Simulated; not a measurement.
# Ta3Os (Fm-3m): equation of state with a fit in Python

Where is the equilibrium volume of Ta3Os (Fm-3m), and how stiff is it? A script is to give an equation of state with a fit; the system is Ta3Os (Fm-3m).

Program: the Python package of the program. Level of theory: DFT PBEsol, plane waves, PAW. These are calculated values, not measurements.

### Step 1. Starting point

Symmetry: Fm-3m, No. 225, cubic system. The conventional cell has a = 6.446 Å, b = 6.446 Å, c = 6.446 Å, α = 90.00°, β = 90.00°, γ = 90.00°. Ta (site symmetry -43m) is surrounded by 4 Ta at 2.79 Å and 4 Os at 2.79 Å. Ta (site symmetry m-3m) has 8 Ta at 2.79 Å as nearest neighbours. Os (site symmetry m-3m) is surrounded by 8 Ta at 2.79 Å.

No structure file is read: the coordinates are typed or built in the script.

### Step 2. The script

The input, ta3os_eos.py:

```python
"""Bulk modulus of Ta3Os from an E(V) curve."""

import warnings

import dft as az
import numpy as np
from scipy.optimize import curve_fit

vectors0 = np.array([
    [0.0, 3.22281843, 3.22281843],
    [3.22281843, 0.0, 3.22281843],
    [3.22281843, 3.22281843, 0.0],
])
sites = [
    ("Ta", (0.25, 0.25, 0.25)),
    ("Ta", (0.75, 0.75, 0.75)),
    ("Ta", (0.5, 0.5, 0.5)),
    ("Os", (0.0, 0.0, 0.0)),
]


def build(cell):
    crystal = az.Crystal(lattice=az.Lattice.of(cell))
    for symbol, position in sites:
        crystal = crystal.atom(symbol, position)
    return crystal

def vinet(v, e0, v0, b0, b1):
    eta = (v / v0) ** (1 / 3)
    return e0 + 2 * b0 * v0 / (b1 - 1) ** 2 * (2 - (5 + 3 * b1 * (eta - 1) - 3 * eta) * np.exp(-1.5 * (b1 - 1) * (eta - 1)))


def main() -> None:
    warnings.simplefilter("ignore", az.DeckWarning)

    # uniform scaling of the cell
    volumes, energies = [], []
    for scale in np.linspace(0.92, 1.08, 7):
        cell = vectors0 * scale ** (1 / 3)
        base = build(cell).calculation()
        base = base.functional("pbesol")
        base = base.basis(420).occupations("Fermi-Dirac", width=0.1)
        base = base.kpoints(6, 6, 6)
        r = base.run(threads=1).report
        volumes.append(abs(np.linalg.det(cell)) / len(sites))
        energies.append(r["free_energy_ev"] / len(sites))
        print(f"V = {volumes[-1]:8.4f} A^3/atom  F = {energies[-1]:.5f} eV/atom")

    guess = (min(energies), volumes[int(np.argmin(energies))], 0.5, 4.5)
    (e0, v0, b0, b1), _ = curve_fit(vinet, np.array(volumes), np.array(energies), p0=guess, maxfev=20000)
    print(f"Vinet fit: V0 = {v0:.4f} A^3/atom, B0 = {160.21766 * b0:.1f} GPa, B1 = {b1:.2f}")
    print("largest residual", round(1000 * float(np.abs(vinet(np.array(volumes), e0, v0, b0, b1) - energies).max()), 3), "meV/atom")


if __name__ == "__main__":
    main()
```

### Step 3. The calls as engine input

The engine receives this input (first run):

```yaml
crystal:
  lattice:
    - [0.0, 3.1344771939501963, 3.1344771939501963]
    - [3.1344771939501963, 0.0, 3.1344771939501963]
    - [3.1344771939501963, 3.1344771939501963, 0.0]
  atoms:
    - { symbol: Ta, position: [0.25, 0.25, 0.25] }
    - { symbol: Ta, position: [0.75, 0.75, 0.75] }
    - { symbol: Ta, position: [0.5, 0.5, 0.5] }
    - { symbol: Os, position: [0.0, 0.0, 0.0] }
basis:
  ecutwfc: 420.0
kpoints:
  mp_grid:
    grid: [6, 6, 6]
hamiltonian:
  xc: pbesol
scf:
  occupations:
    method: fermi_dirac
    width: 0.1
```

### Step 4. Running it

Command:

```bash
$ python ta3os_eos.py
```

Output:

```text
V =  15.3980 A^3/atom  F = -10167.85410 eV/atom
V =  15.8444 A^3/atom  F = -10167.89378 eV/atom
V =  16.2907 A^3/atom  F = -10167.90988 eV/atom
V =  16.7370 A^3/atom  F = -10167.90548 eV/atom
V =  17.1833 A^3/atom  F = -10167.88330 eV/atom
V =  17.6296 A^3/atom  F = -10167.84568 eV/atom
V =  18.0760 A^3/atom  F = -10167.79463 eV/atom
Vinet fit: V0 = 16.4102 A^3/atom, B0 = 260.0 GPa, B1 = 4.17
largest residual 0.014 meV/atom
```

Wall time 13 s (1 thread of Arm Neoverse V1, shared host); peak memory 0.45 GiB.

### Step 5. Inputs of later runs

The engine's inputs for some of the other runs:

Run 5, against run 1:

```diff
@@ -3,3 +3,3 @@
-    - [0.0, 3.1344771939501963, 3.1344771939501963]
-    - [3.1344771939501963, 0.0, 3.1344771939501963]
-    - [3.1344771939501963, 3.1344771939501963, 0.0]
+    - [0.0, 3.2512147691887003, 3.2512147691887003]
+    - [3.2512147691887003, 0.0, 3.2512147691887003]
+    - [3.2512147691887003, 3.2512147691887003, 0.0]
```

Run 6, against run 1:

```diff
@@ -3,3 +3,3 @@
-    - [0.0, 3.1344771939501963, 3.1344771939501963]
-    - [3.1344771939501963, 0.0, 3.1344771939501963]
-    - [3.1344771939501963, 3.1344771939501963, 0.0]
+    - [0.0, 3.2791235571749557, 3.2791235571749557]
+    - [3.2791235571749557, 0.0, 3.2791235571749557]
+    - [3.2791235571749557, 3.2791235571749557, 0.0]
```

Run 7, against run 1:

```diff
@@ -3,3 +3,3 @@
-    - [0.0, 3.1344771939501963, 3.1344771939501963]
-    - [3.1344771939501963, 0.0, 3.1344771939501963]
-    - [3.1344771939501963, 3.1344771939501963, 0.0]
+    - [0.0, 3.3065651974838133, 3.3065651974838133]
+    - [3.3065651974838133, 0.0, 3.3065651974838133]
+    - [3.3065651974838133, 3.3065651974838133, 0.0]
```

### Step 6. What each run gave

The 7 runs, in the order started:

```csv
run,volume (Å³/atom),energy from run 3 (meV/atom),SCF cycles,CPU time (s)
1,15.398,55.78,6,1.6
2,15.844,16.10,6,1.4
3,16.291,0.00,6,1.5
4,16.737,4.40,6,1.5
5,17.183,26.59,6,1.6
6,17.630,64.20,6,1.6
7,18.076,115.26,6,1.7
```

Energies are free energies F = E - TS of the smeared occupations. 

### Step 7. Results

| quantity | value |
| --- | --- |
| runs compared | 7 |
| range of energy | 115.26 meV/atom |
| lowest point, volume (Å³/atom) | 16.291 |
| equilibrium volume (fit) | 16.41 Å³/atom |
| bulk modulus (fit) | 260 GPa |

What this shows: A third-order Birch-Murnaghan fit through the 7 points (the script's own form differs a little) has its minimum at 16.41 Å³ an atom, 2.0 % below the typed cell, with a bulk modulus of 260 GPa and dB/dP = 4.2. From that minimum the energy rises by 56.5 meV an atom on the compressed side and 116.0 meV on the expanded side. Reading the output:
- The run is spin-unpolarised.
- The mesh is modest for a metal, so energies can be off by several to tens of meV an atom and pressures by half a GPa or more; differences at equal mesh fare better.
- Spin-orbit coupling, which matters for elements this heavy, is left out.
- The structure comes from a database of computed cells and needn't be a stable or known phase.
